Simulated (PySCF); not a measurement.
# LiCa: changing the method

Starting from one script, swap the method and compare what comes out for LiCa.

Computed with PySCF 2.14.0. Level: each script names its method and basis.

3 further runs of the same task are left out: 3 that didn't finish.

## Step 1: Starting geometry

LiCa: 2 atoms, charge 0, spin multiplicity 2.

Bond lengths: Li1–Ca2 2.875 Å.

## Step 2: The base run

The input, input.py:

```python
from pyscf import gto, scf

mol = gto.M(
    atom='Li 0 0 0; Ca 0 0 2.875',
    basis='lanl2dz',
    ecp={'Ca': 'lanl2dz'},
    charge=0,
    spin=1,
    verbose=4,
)
mf = scf.ROHF(mol)
mf = mf.density_fit(auxbasis='def2-universal-jkfit')
mf.kernel()
mf.mulliken_pop()
mf.dip_moment()
print('orbital energies (hartree):', mf.mo_energy[..., max(0, mol.nelec[1]-3):mol.nelec[0]+3].round(4))
```

Launch:

```sh
> OMP_NUM_THREADS=1 python input.py
```

Output (excerpt; [...] marks lines left out):

```text
[lines on the frontier levels of each cycle are left out]
PySCF version 2.14.0

[INPUT] verbose = 4
[INPUT] num. atoms = 2
[INPUT] num. electrons = 13
[INPUT] charge = 0
[INPUT] spin (= nelec alpha-beta = 2S) = 1
[INPUT] symmetry False subgroup None
[INPUT] Mole.unit = angstrom
[INPUT] Symbol           X                Y                Z      unit          X                Y                Z       unit  Magmom
[INPUT]  1 Li     0.000000000000   0.000000000000   0.000000000000 AA    0.000000000000   0.000000000000   0.000000000000 Bohr   0.0
[INPUT]  2 Ca     0.000000000000   0.000000000000   2.875000000000 AA    0.000000000000   0.000000000000   5.432962608125 Bohr   0.0

nuclear repulsion = 5.52184915742609
number of shells = 10
number of NR pGTOs = 42
number of NR cGTOs = 21
basis = lanl2dz
ecp = {'Ca': 'lanl2dz'}

******** <class 'pyscf.df.df_jk.DFROHF'> ********
method = DFROHF
initial guess = minao
damping factor = 0
level_shift factor = 0
DIIS = <class 'pyscf.scf.diis.CDIIS'>
diis_start_cycle = 1
diis_space = 8
diis_damp = 0
SCF conv_tol = 1e-09
SCF conv_tol_grad = None
SCF max_cycles = 50
direct_scf = False
num. doubly occ = 6  num. singly occ = 1
Set gradient conv threshold to 3.16228e-05
******** <class 'pyscf.df.df.DF'> ********
auxbasis = def2-universal-jkfit
init E= -46.3636123546041
cycle= 1 E= -43.2859661286895  delta_E= 3.08  |g|= 0.701  |ddm|= 6.83
cycle= 2 E= -43.6232436452488  delta_E= -0.337  |g|= 0.0896  |ddm|= 6.77
cycle= 3 E= -43.6308311279815  delta_E= -0.00759  |g|= 0.0132  |ddm|= 0.376
cycle= 4 E= -43.6313056421202  delta_E= -0.000475  |g|= 0.00497  |ddm|= 0.0898
cycle= 5 E= -43.6315310971737  delta_E= -0.000225  |g|= 0.00377  |ddm|= 0.0559
cycle= 6 E= -43.6318529292591  delta_E= -0.000322  |g|= 0.00153  |ddm|= 0.12
cycle= 7 E= -43.6318872851279  delta_E= -3.44e-05  |g|= 0.000423  |ddm|= 0.0673
cycle= 8 E= -43.6318891552479  delta_E= -1.87e-06  |g|= 0.000238  |ddm|= 0.0225
cycle= 9 E= -43.6318901898984  delta_E= -1.03e-06  |g|= 5.58e-05  |ddm|= 0.00627
cycle= 10 E= -43.6318902370582  delta_E= -4.72e-08  |g|= 9.78e-06  |ddm|= 0.00138
cycle= 11 E= -43.6318902375449  delta_E= -4.87e-10  |g|= 4.26e-06  |ddm|= 0.000281
Extra cycle  E= -43.631890237745  delta_E= -2e-10  |g|= 3.04e-06  |ddm|= 4.68e-05
converged SCF energy = -43.631890237745
 ** Mulliken pop  **
pop of  0 Li 1s           1.99974
pop of  0 Li 2s           0.59577
pop of  0 Li 3s           0.26567
pop of  0 Li 2px          0.00011
pop of  0 Li 2py          0.00011
pop of  0 Li 2pz          0.13427
pop of  0 Li 3px         -0.00008
pop of  0 Li 3py         -0.00008
pop of  0 Li 3pz         -0.02991
pop of  1 Ca 3s           2.01011
pop of  1 Ca 4s           0.23807
pop of  1 Ca 5s           1.10939
pop of  1 Ca 3px          1.99128
pop of  1 Ca 3py          1.99128
pop of  1 Ca 3pz          1.99554
pop of  1 Ca 4px          0.00874
pop of  1 Ca 4py          0.00874
pop of  1 Ca 4pz          0.35733
pop of  1 Ca 5px         -0.00005
pop of  1 Ca 5py         -0.00005
pop of  1 Ca 5pz          0.32402
 ** Mulliken atomic charges  **
charge of    0Li =      0.03440
charge of    1Ca =     -0.03440
Dipole moment(X, Y, Z, Debye):  0.00000,  0.00000, -2.58638
orbital energies (hartree): [-1.352  -1.35   -0.223  -0.0635  0.0158  0.0158  0.0302]
```

Run time: 0.78 s. Hardware: 1 thread of Arm Neoverse V1, shared host; peak memory 0.11 GiB.

In short: E(SCF) = -43.631890 Eh, 11 cycles, μ = 2.59 D.

The bond length is a typed value, not an optimised one.

## Step 3: SCF alone

Edit 1 changes step after the SCF: analyze → none.

input.py, as its differences from that of step 2:

```diff
@@ -13,3 +13,2 @@
 mf.kernel()
-mf.mulliken_pop()
 mf.dip_moment()
```

Launch:

```sh
> OMP_NUM_THREADS=1 python input.py
```

Output (excerpt; [...] marks lines left out):

```text
[lines on the frontier levels of each cycle are left out]
[... 37 set-up lines left out, the same as in an earlier log ...]
init E= -46.3636123546041
cycle= 1 E= -43.2859661286895  delta_E= 3.08  |g|= 0.701  |ddm|= 6.83
cycle= 2 E= -43.6232436452488  delta_E= -0.337  |g|= 0.0896  |ddm|= 6.77
cycle= 3 E= -43.6308311279815  delta_E= -0.00759  |g|= 0.0132  |ddm|= 0.376
cycle= 4 E= -43.6313056421202  delta_E= -0.000475  |g|= 0.00497  |ddm|= 0.0898
cycle= 5 E= -43.6315310971737  delta_E= -0.000225  |g|= 0.00377  |ddm|= 0.0559
cycle= 6 E= -43.6318529292591  delta_E= -0.000322  |g|= 0.00153  |ddm|= 0.12
cycle= 7 E= -43.6318872851279  delta_E= -3.44e-05  |g|= 0.000423  |ddm|= 0.0673
cycle= 8 E= -43.6318891552479  delta_E= -1.87e-06  |g|= 0.000238  |ddm|= 0.0225
cycle= 9 E= -43.6318901898984  delta_E= -1.03e-06  |g|= 5.58e-05  |ddm|= 0.00627
cycle= 10 E= -43.6318902370582  delta_E= -4.72e-08  |g|= 9.78e-06  |ddm|= 0.00138
cycle= 11 E= -43.6318902375449  delta_E= -4.87e-10  |g|= 4.26e-06  |ddm|= 0.000281
Extra cycle  E= -43.631890237745  delta_E= -2e-10  |g|= 3.04e-06  |ddm|= 4.68e-05
converged SCF energy = -43.631890237745
Dipole moment(X, Y, Z, Debye):  0.00000,  0.00000, -2.58638
orbital energies (hartree): [-1.352  -1.35   -0.223  -0.0635  0.0158  0.0158  0.0302]
```

Wall time 0.82 s (1 thread of Arm Neoverse V1, shared host).

Outcome: E(SCF) = -43.631890 Eh (no change), 11 cycles, μ = 2.59 D.

## Step 4: Gradient

Edit 2 changes step after the SCF: analyze → gradient.

input.py, as its differences from that of step 2:

```diff
@@ -13,3 +13,3 @@
 mf.kernel()
-mf.mulliken_pop()
+mf.nuc_grad_method().kernel()
 mf.dip_moment()
```

Launch:

```sh
> OMP_NUM_THREADS=1 python input.py
```

Output (excerpt; [...] marks lines left out):

```text
[lines on the frontier levels of each cycle are left out]
[... 37 set-up lines left out, the same as in an earlier log ...]
init E= -46.3636123546041
cycle= 1 E= -43.2859661286895  delta_E= 3.08  |g|= 0.701  |ddm|= 6.83
cycle= 2 E= -43.6232436452488  delta_E= -0.337  |g|= 0.0896  |ddm|= 6.77
cycle= 3 E= -43.6308311279815  delta_E= -0.00759  |g|= 0.0132  |ddm|= 0.376
cycle= 4 E= -43.6313056421202  delta_E= -0.000475  |g|= 0.00497  |ddm|= 0.0898
cycle= 5 E= -43.6315310971737  delta_E= -0.000225  |g|= 0.00377  |ddm|= 0.0559
cycle= 6 E= -43.6318529292591  delta_E= -0.000322  |g|= 0.00153  |ddm|= 0.12
cycle= 7 E= -43.6318872851279  delta_E= -3.44e-05  |g|= 0.000423  |ddm|= 0.0673
cycle= 8 E= -43.6318891552479  delta_E= -1.87e-06  |g|= 0.000238  |ddm|= 0.0225
cycle= 9 E= -43.6318901898984  delta_E= -1.03e-06  |g|= 5.58e-05  |ddm|= 0.00627
cycle= 10 E= -43.6318902370582  delta_E= -4.72e-08  |g|= 9.78e-06  |ddm|= 0.00138
cycle= 11 E= -43.6318902375449  delta_E= -4.87e-10  |g|= 4.26e-06  |ddm|= 0.000281
Extra cycle  E= -43.631890237745  delta_E= -2e-10  |g|= 3.04e-06  |ddm|= 4.68e-05
converged SCF energy = -43.631890237745

******** <class 'pyscf.df.grad.rohf.Gradients'> for <class 'pyscf.df.df_jk.DFROHF'> ********
unit = Eh/Bohr
--------------- DFROHF gradients ---------------
         x                y                z
0 Li     0.0000000000     0.0000000000     0.0230121760
1 Ca    -0.0000000000    -0.0000000000    -0.0230121760
----------------------------------------------
Dipole moment(X, Y, Z, Debye):  0.00000,  0.00000, -2.58638
orbital energies (hartree): [-1.352  -1.35   -0.223  -0.0635  0.0158  0.0158  0.0302]
```

It took 0.95 s on 1 thread of Arm Neoverse V1, shared host.

This run: E(SCF) = -43.631890 Eh (no change), 11 cycles, μ = 2.59 D, gradient on the second atom -0.0230 Eh/bohr.

## Step 5: Revtpss (ROKS)

Edit 3 changes functional: none (Hartree–Fock) → revtpss; SCF type: ROHF → ROKS.

input.py, as its differences from that of step 2:

```diff
@@ -1,2 +1,2 @@
-from pyscf import gto, scf
+from pyscf import gto, dft
 
@@ -10,3 +10,3 @@
 )
-mf = scf.ROHF(mol)
+mf = dft.ROKS(mol, xc='revtpss')
 mf = mf.density_fit(auxbasis='def2-universal-jkfit')
```

Launch:

```sh
> OMP_NUM_THREADS=1 python input.py
```

Output:

```text
[... 20 set-up lines left out, the same as in an earlier log ...]
******** <class 'pyscf.df.df_jk.DFROKS'> ********
method = DFROKS
[... 12 set-up lines left out, the same as in an earlier log ...]
XC library pyscf.dft.libxc version 7.0.0
    S. Lehtola, C. Steigemann, M. J.T. Oliveira, and M. A.L. Marques.,  SoftwareX 7, 1–5 (2018)
XC functionals = revtpss
    J. P. Perdew, A. Ruzsinszky, G. I. Csonka, L. A. Constantin, and J. Sun.,  Phys. Rev. Lett. 103, 026403 (2009)
    J. P. Perdew, A. Ruzsinszky, G. I. Csonka, L. A. Constantin, and J. Sun.,  Phys. Rev. Lett. 106, 179902 (2011)
    J. P. Perdew, A. Ruzsinszky, G. I. Csonka, L. A. Constantin, and J. Sun.,  Phys. Rev. Lett. 103, 026403 (2009)
    J. P. Perdew, A. Ruzsinszky, G. I. Csonka, L. A. Constantin, and J. Sun.,  Phys. Rev. Lett. 106, 179902 (2011)
radial grids:
    Treutler-Ahlrichs [JCP 102, 346 (1995); DOI:10.1063/1.469408] (M4) radial grids
[... 1 set-up line left out, the same as in an earlier log ...]
becke partition: Becke, JCP 88, 2547 (1988); DOI:10.1063/1.454033
pruning grids: <function nwchem_prune>
grids dens level: 3
symmetrized grids: False
atomic radii adjust function: <function treutler_atomic_radii_adjust>
small_rho_cutoff = 0
[... 1 set-up line left out, the same as in an earlier log ...]
tot grids = 34152
init E= -45.3261535774945

WARN: HOMO -0.032039922327667 >= LUMO -0.0320399223276707

cycle= 1 E= -42.6475486138114  delta_E= 2.68  |g|= 1.95  |ddm|=  2.6

WARN: HOMO -0.232836390865941 >= LUMO -0.231959053791396

cycle= 2 E= -43.756594338729  delta_E= -1.11  |g|= 0.461  |ddm|= 6.23
  HOMO = -0.0762536865223833  LUMO = -0.0726986966402788  gap/eV = 0.09674
cycle= 3 E= -43.8699819919681  delta_E= -0.113  |g|= 0.174  |ddm|= 5.87
  HOMO = -0.0754233986694979  LUMO = -0.0622569900606682  gap/eV = 0.35828
cycle= 4 E= -43.927672138592  delta_E= -0.0577  |g|= 0.109  |ddm|= 1.87
  HOMO = -0.0834514346608526  LUMO = -0.0651512570108551  gap/eV = 0.49797
cycle= 5 E= -43.9673968660235  delta_E= -0.0397  |g|= 0.0186  |ddm|= 1.06
  HOMO = -0.0887572717064931  LUMO = -0.0645183743190153  gap/eV = 0.65957
cycle= 6 E= -43.9683254827573  delta_E= -0.000929  |g|= 0.00476  |ddm|= 0.231
  HOMO = -0.0910936030685279  LUMO = -0.0665635388313538  gap/eV = 0.66750
cycle= 7 E= -43.9683824115926  delta_E= -5.69e-05  |g|= 0.00196  |ddm|= 0.0553
  HOMO = -0.0908229902201252  LUMO = -0.0660471098465237  gap/eV = 0.67419
cycle= 8 E= -43.9683940545405  delta_E= -1.16e-05  |g|= 0.000453  |ddm|= 0.0277
  HOMO = -0.0909062832986947  LUMO = -0.0660131733822717  gap/eV = 0.67738
cycle= 9 E= -43.9683946294219  delta_E= -5.75e-07  |g|= 0.00019  |ddm|= 0.00715
  HOMO = -0.0908696042543256  LUMO = -0.0659885303367652  gap/eV = 0.67705
cycle= 10 E= -43.9683947643402  delta_E= -1.35e-07  |g|= 1.77e-05  |ddm|= 0.00225
  HOMO = -0.0908707151080488  LUMO = -0.065988482225414  gap/eV = 0.67708
cycle= 11 E= -43.9683947660266  delta_E= -1.69e-09  |g|= 1.5e-06  |ddm|= 0.00025
  HOMO = -0.0908704965125275  LUMO = -0.0659882368974014  gap/eV = 0.67708
cycle= 12 E= -43.9683947660303  delta_E= -3.7e-12  |g|= 3.7e-07  |ddm|= 1.77e-05
  HOMO = -0.0908703688410843  LUMO = -0.0659882004397463  gap/eV = 0.67708
Extra cycle  E= -43.9683947660301  delta_E= 2.63e-13  |g|= 4.41e-07  |ddm|= 6.64e-06
converged SCF energy = -43.9683947660301
 ** Mulliken pop  **
pop of  0 Li 1s           1.99868
pop of  0 Li 2s           0.64751
pop of  0 Li 3s           0.12477
pop of  0 Li 2px          0.00010
pop of  0 Li 2py          0.00010
pop of  0 Li 2pz          0.15362
pop of  0 Li 3px         -0.00006
pop of  0 Li 3py         -0.00006
pop of  0 Li 3pz         -0.07625
pop of  1 Ca 3s           2.03365
pop of  1 Ca 4s           0.25374
pop of  1 Ca 5s           1.38855
pop of  1 Ca 3px          1.98805
pop of  1 Ca 3py          1.98805
pop of  1 Ca 3pz          1.99116
pop of  1 Ca 4px          0.01244
pop of  1 Ca 4py          0.01244
pop of  1 Ca 4pz          0.31627
pop of  1 Ca 5px         -0.00053
pop of  1 Ca 5py         -0.00053
pop of  1 Ca 5pz          0.16829
 ** Mulliken atomic charges  **
charge of    0Li =      0.15158
charge of    1Ca =     -0.15158
Dipole moment(X, Y, Z, Debye): -0.00000, -0.00000, -1.33138
orbital energies (hartree): [-1.0547 -1.0513 -0.161  -0.0909 -0.066  -0.066  -0.0471]
```

Wall time 2.7 s (1 thread of Arm Neoverse V1, shared host); peak memory 0.15 GiB.

This run: E(SCF) = -43.968395 Eh, 12 cycles, μ = 1.33 D.

## Step 6: CCSD(T)

Edit 4 changes step after the SCF: analyze → ccsd(t).

input.py, as its differences from that of step 2:

```diff
@@ -1,2 +1,2 @@
-from pyscf import gto, scf
+from pyscf import gto, scf, cc
 
@@ -13,3 +13,5 @@
 mf.kernel()
-mf.mulliken_pop()
+mycc = cc.CCSD(mf)
+mycc.kernel()
+mycc.ccsd_t()
 mf.dip_moment()
```

Launch:

```sh
> OMP_NUM_THREADS=1 python input.py
```

Output:

```text
[... 37 set-up lines left out, the same as in an earlier log ...]
init E= -46.3636123546041
  HOMO = 0.0326611355167081  LUMO = 0.0386226831950328  gap/eV = 0.16222
cycle= 1 E= -43.2859661286895  delta_E= 3.08  |g|= 0.701  |ddm|= 6.83
  HOMO = -0.142127453117197  LUMO = -0.0797179576073797  gap/eV = 1.69825
cycle= 2 E= -43.6232436452488  delta_E= -0.337  |g|= 0.0896  |ddm|= 6.77
  HOMO = -0.061413042421449  LUMO = 0.00843095652448451  gap/eV = 1.90055
cycle= 3 E= -43.6308311279815  delta_E= -0.00759  |g|= 0.0132  |ddm|= 0.376
  HOMO = -0.0658889583413416  LUMO = 0.0157059145599527  gap/eV = 2.22031
cycle= 4 E= -43.6313056421202  delta_E= -0.000475  |g|= 0.00497  |ddm|= 0.0898
  HOMO = -0.0645876765508935  LUMO = 0.0152961038505513  gap/eV = 2.17375
cycle= 5 E= -43.6315310971737  delta_E= -0.000225  |g|= 0.00377  |ddm|= 0.0559
  HOMO = -0.0641361490057877  LUMO = 0.0156483079373607  gap/eV = 2.17105
cycle= 6 E= -43.6318529292591  delta_E= -0.000322  |g|= 0.00153  |ddm|= 0.12
  HOMO = -0.0633126225836005  LUMO = 0.0158185758073586  gap/eV = 2.15327
cycle= 7 E= -43.6318872851279  delta_E= -3.44e-05  |g|= 0.000423  |ddm|= 0.0673
  HOMO = -0.0636026549481392  LUMO = 0.0157485457403598  gap/eV = 2.15926
cycle= 8 E= -43.6318891552479  delta_E= -1.87e-06  |g|= 0.000238  |ddm|= 0.0225
  HOMO = -0.0635308175826172  LUMO = 0.0157732621797769  gap/eV = 2.15797
cycle= 9 E= -43.6318901898984  delta_E= -1.03e-06  |g|= 5.58e-05  |ddm|= 0.00627
  HOMO = -0.0635134941780748  LUMO = 0.0157820430704354  gap/eV = 2.15774
cycle= 10 E= -43.6318902370582  delta_E= -4.72e-08  |g|= 9.78e-06  |ddm|= 0.00138
  HOMO = -0.0635163604199205  LUMO = 0.015781600059351  gap/eV = 2.15781
cycle= 11 E= -43.6318902375449  delta_E= -4.87e-10  |g|= 4.26e-06  |ddm|= 0.000281
  HOMO = -0.0635167892734518  LUMO = 0.0157814021532087  gap/eV = 2.15781
Extra cycle  E= -43.631890237745  delta_E= -2e-10  |g|= 3.04e-06  |ddm|= 4.68e-05
converged SCF energy = -43.631890237745

WARN: RCCSD method does not support ROHF method. ROHF object is converted to UHF object and UCCSD method is called.

******** <class 'pyscf.cc.dfuccsd.UCCSD'> ********
CC2 = 0
CCSD nocc = (np.int64(7), np.int64(6)), nmo = (21, 21)
max_cycle = 50
direct = 0
conv_tol = 1e-07
conv_tol_normt = 1e-06
diis_space = 6
diis_start_cycle = 0
diis_start_energy_diff = 1e+09
Init t2, MP2 energy = -0.0187488367977241
Init E_corr(UCCSD) = -0.0196531325694717
cycle = 1  E_corr(UCCSD) = -0.0266607970202249  dE = -0.00700766445  norm(t1,t2) = 0.0826488
cycle = 2  E_corr(UCCSD) = -0.0298107844434432  dE = -0.00314998742  norm(t1,t2) = 0.0505771
cycle = 3  E_corr(UCCSD) = -0.0337598276845461  dE = -0.00394904324  norm(t1,t2) = 0.0354337
cycle = 4  E_corr(UCCSD) = -0.0340165450429586  dE = -0.000256717358  norm(t1,t2) = 0.0164578
cycle = 5  E_corr(UCCSD) = -0.0346312377820404  dE = -0.000614692739  norm(t1,t2) = 0.00690825
cycle = 6  E_corr(UCCSD) = -0.03435195135126  dE = 0.000279286431  norm(t1,t2) = 0.00283108
cycle = 7  E_corr(UCCSD) = -0.0344073155482199  dE = -5.5364197e-05  norm(t1,t2) = 0.0011542
cycle = 8  E_corr(UCCSD) = -0.0344362717790071  dE = -2.89562308e-05  norm(t1,t2) = 0.00038271
cycle = 9  E_corr(UCCSD) = -0.0344358766068186  dE = 3.95172188e-07  norm(t1,t2) = 0.000128791
cycle = 10  E_corr(UCCSD) = -0.0344356303855816  dE = 2.46221237e-07  norm(t1,t2) = 6.39408e-05
cycle = 11  E_corr(UCCSD) = -0.0344355780383618  dE = 5.23472198e-08  norm(t1,t2) = 2.34599e-05
cycle = 12  E_corr(UCCSD) = -0.0344356836069121  dE = -1.0556855e-07  norm(t1,t2) = 1.05322e-05
cycle = 13  E_corr(UCCSD) = -0.0344356437207157  dE = 3.98861964e-08  norm(t1,t2) = 4.47115e-06
cycle = 14  E_corr(UCCSD) = -0.0344356057649418  dE = 3.7955774e-08  norm(t1,t2) = 1.80383e-06
cycle = 15  E_corr(UCCSD) = -0.0344355917550627  dE = 1.40098791e-08  norm(t1,t2) = 8.49187e-07
UCCSD converged
E(UCCSD) = -43.66632582950005  E_corr = -0.03443559175506267
UCCSD(T) correction = -0.00053460285758804
Dipole moment(X, Y, Z, Debye):  0.00000,  0.00000, -2.58638
orbital energies (hartree): [-1.352  -1.35   -0.223  -0.0635  0.0158  0.0158  0.0302]
```

It took 2.6 s on 1 thread of Arm Neoverse V1, shared host.

Result: E(SCF) = -43.631890 Eh (no change), 11 cycles, E(CCSD) − E(SCF) = -0.03444 Eh, (T) = -0.00053 Eh, μ = 2.59 D (of the SCF density).

## Step 7: Comparison

| run | E(SCF) (hartree) | from base (eV) | cycles | SCF dipole (D) | after the SCF |
| --- | --- | --- | --- | --- | --- |
| base | -43.631890 | 0 | 11 | 2.59 | n/a |
| SCF alone | -43.631890 | 0.0000 | 11 | 2.59 | n/a |
| gradient | -43.631890 | 0.0000 | 11 | 2.59 | n/a |
| revtpss (ROKS) | -43.968395 | not comparable | 12 | 1.33 | n/a |
| CCSD(T) | -43.631890 | 0.0000 | 11 | 2.59 | CCSD(T) correlation -0.952 eV |

Wall time on 1 thread of Arm Neoverse V1, shared host, start-up included: base 0.78 s; SCF alone 0.82 s; gradient 0.95 s; revtpss (ROKS) 2.7 s; CCSD(T) 2.6 s.

Total energies of different functionals can't be compared with each other; differences within one functional can.
